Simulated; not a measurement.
# AlC32: the cost of one run

Computed with an electronic-structure code (DFT PBE+D3(BJ), scalar-relativistic, plane waves, PAW, unless a step's input says otherwise).

### 1 The structure to begin with

It takes space group Cm (No. 8, monoclinic). The conventional cell has a = 8.522 Å, b = 4.920 Å, c = 33.357 Å, α = 90.00°, β = 90.00°, γ = 90.00°. C (site symmetry 1) has 3 C at 1.42 Å in its first shell of neighbours. C (site symmetry m) is surrounded by 3 C at 1.42 Å. Only part of the 25 independent sites is listed.

Coordinates:

```cif
data_structure
_symmetry_space_group_name_H-M 'P 1'
_symmetry_Int_Tables_number 1
_cell_length_a 4.9200
_cell_length_b 4.9200
_cell_length_c 33.3573
_cell_angle_alpha 90.000
_cell_angle_beta 90.000
_cell_angle_gamma 120.000
_cell_volume 699.28
loop_
_atom_site_label
_atom_site_type_symbol
_atom_site_fract_x
_atom_site_fract_y
_atom_site_fract_z
_atom_site_occupancy
C1 C 0.00000 0.00000 0.25482 1
C2 C 0.00000 0.50000 0.25482 1
C3 C 0.50000 0.00000 0.25482 1
C4 C 0.50000 0.50000 0.25482 1
C5 C 0.33333 0.16667 0.25515 1
C6 C 0.33333 0.66667 0.25515 1
C7 C 0.83333 0.16667 0.25515 1
C8 C 0.83333 0.66667 0.25515 1
C9 C 0.33333 0.16667 0.35543 1
C10 C 0.33333 0.66667 0.35543 1
C11 C 0.83333 0.16667 0.35543 1
C12 C 0.83333 0.66667 0.35543 1
C13 C 0.16667 0.33333 0.35576 1
C14 C 0.16667 0.83333 0.35576 1
C15 C 0.66667 0.33333 0.35576 1
C16 C 0.66667 0.83333 0.35576 1
C17 C 0.33333 0.16667 0.58908 1
C18 C 0.33333 0.66667 0.58908 1
C19 C 0.83333 0.16667 0.58908 1
C20 C 0.83333 0.66667 0.58908 1
C21 C 0.16667 0.33333 0.58941 1
C22 C 0.16667 0.83333 0.58941 1
C23 C 0.66667 0.33333 0.58941 1
C24 C 0.66667 0.83333 0.58941 1
C25 C 0.16667 0.33333 0.68969 1
C26 C 0.16667 0.83333 0.68969 1
C27 C 0.66667 0.33333 0.68969 1
C28 C 0.66667 0.83333 0.68969 1
C29 C 0.00000 0.00000 0.69002 1
C30 C 0.00000 0.50000 0.69002 1
C31 C 0.50000 0.00000 0.69002 1
C32 C 0.50000 0.50000 0.69002 1
Al1 Al 0.33333 0.91667 0.74518 1
```

Slab cut from the bulk at the bulk's listed lattice constants, lower half held.

### 2 Relaxing the atoms

input.yaml

```yaml
crystal:
  lattice:
    - [4.91999784, 0.0, 0.0]
    - [-2.45999892, 4.26084312, 0.0]
    - [0.0, 0.0, 33.3572998091]
  atoms:
    - { symbol: C, position: [0.0, 0.0, 0.2548167882] }
    - { symbol: C, position: [0.0, 0.5, 0.2548167882] }
    - { symbol: C, position: [0.5, 0.0, 0.2548167882] }
    - { symbol: C, position: [0.5, 0.5, 0.2548167882] }
    - { symbol: C, position: [0.333333335, 0.166666665, 0.2551510436] }
    - { symbol: C, position: [0.333333335, 0.666666665, 0.2551510436] }
    - { symbol: C, position: [0.833333335, 0.166666665, 0.2551510436] }
    - { symbol: C, position: [0.833333335, 0.666666665, 0.2551510436] }
    - { symbol: C, position: [0.333333335, 0.166666665, 0.355428945] }
    - { symbol: C, position: [0.333333335, 0.666666665, 0.355428945] }
    - { symbol: C, position: [0.833333335, 0.166666665, 0.355428945] }
    - { symbol: C, position: [0.833333335, 0.666666665, 0.355428945] }
    - { symbol: C, position: [0.166666665, 0.333333335, 0.3557632101] }
    - { symbol: C, position: [0.166666665, 0.833333335, 0.3557632101] }
    - { symbol: C, position: [0.666666665, 0.333333335, 0.3557632101] }
    - { symbol: C, position: [0.666666665, 0.833333335, 0.3557632101] }
    - { symbol: C, position: [0.333333335, 0.166666665, 0.5890764498] }
    - { symbol: C, position: [0.333333335, 0.666666665, 0.5890764498] }
    - { symbol: C, position: [0.833333335, 0.166666665, 0.5890764498] }
    - { symbol: C, position: [0.833333335, 0.666666665, 0.5890764498] }
    - { symbol: C, position: [0.166666665, 0.333333335, 0.589410715] }
    - { symbol: C, position: [0.166666665, 0.833333335, 0.589410715] }
    - { symbol: C, position: [0.666666665, 0.333333335, 0.589410715] }
    - { symbol: C, position: [0.666666665, 0.833333335, 0.589410715] }
    - { symbol: C, position: [0.166666665, 0.333333335, 0.6896886164] }
    - { symbol: C, position: [0.166666665, 0.833333335, 0.6896886164] }
    - { symbol: C, position: [0.666666665, 0.333333335, 0.6896886164] }
    - { symbol: C, position: [0.666666665, 0.833333335, 0.6896886164] }
    - { symbol: C, position: [0.0, 0.0, 0.6900228718] }
    - { symbol: C, position: [0.0, 0.5, 0.6900228718] }
    - { symbol: C, position: [0.5, 0.0, 0.6900228718] }
    - { symbol: C, position: [0.5, 0.5, 0.6900228718] }
    - { symbol: Al, position: [0.3333333325, 0.9166666675, 0.7451832118], spin: 1.0 }
basis:
  ecutwfc: 600.0
  fft_grid_basis: typed
kpoints:
  mp_grid: { grid: [6, 6, 1] }
hamiltonian:
  xc: pbe
  dispersion: d3bj
  pseudopotentials: { kind: paw }
scf:
  occupations: { method: gaussian, width: 0.1 }
output:
  forces: true
  eigenvalues: true
  populations: true
efield:
  axis: 3
  dipole_correction: true
  ramp_width: 0.04
magnetization:
  spin_polarized: true
relax:
  adjacent_minimum: "off"
  f_tol: 0.04
  max_steps: 40
  constraints: [{ sites: [0, 1, 2, 3, 4, 5, 6, 7, 8, 9, 10, 11, 12, 13, 14, 15] }]
```

The run is started by

```console
dft run input.yaml --threads 4 --pin off --max-ram 8847MiB --backend cpu --events-out ev --progress --plain --runs-dir out
```

**Question.** How long does this run take on 4 threads of Intel Xeon Platinum 8259CL at 2.50GHz (Skylake/Cascade Lake), shared host, and how much memory does it need?

About 16 min, with a peak of 4.1 GiB.
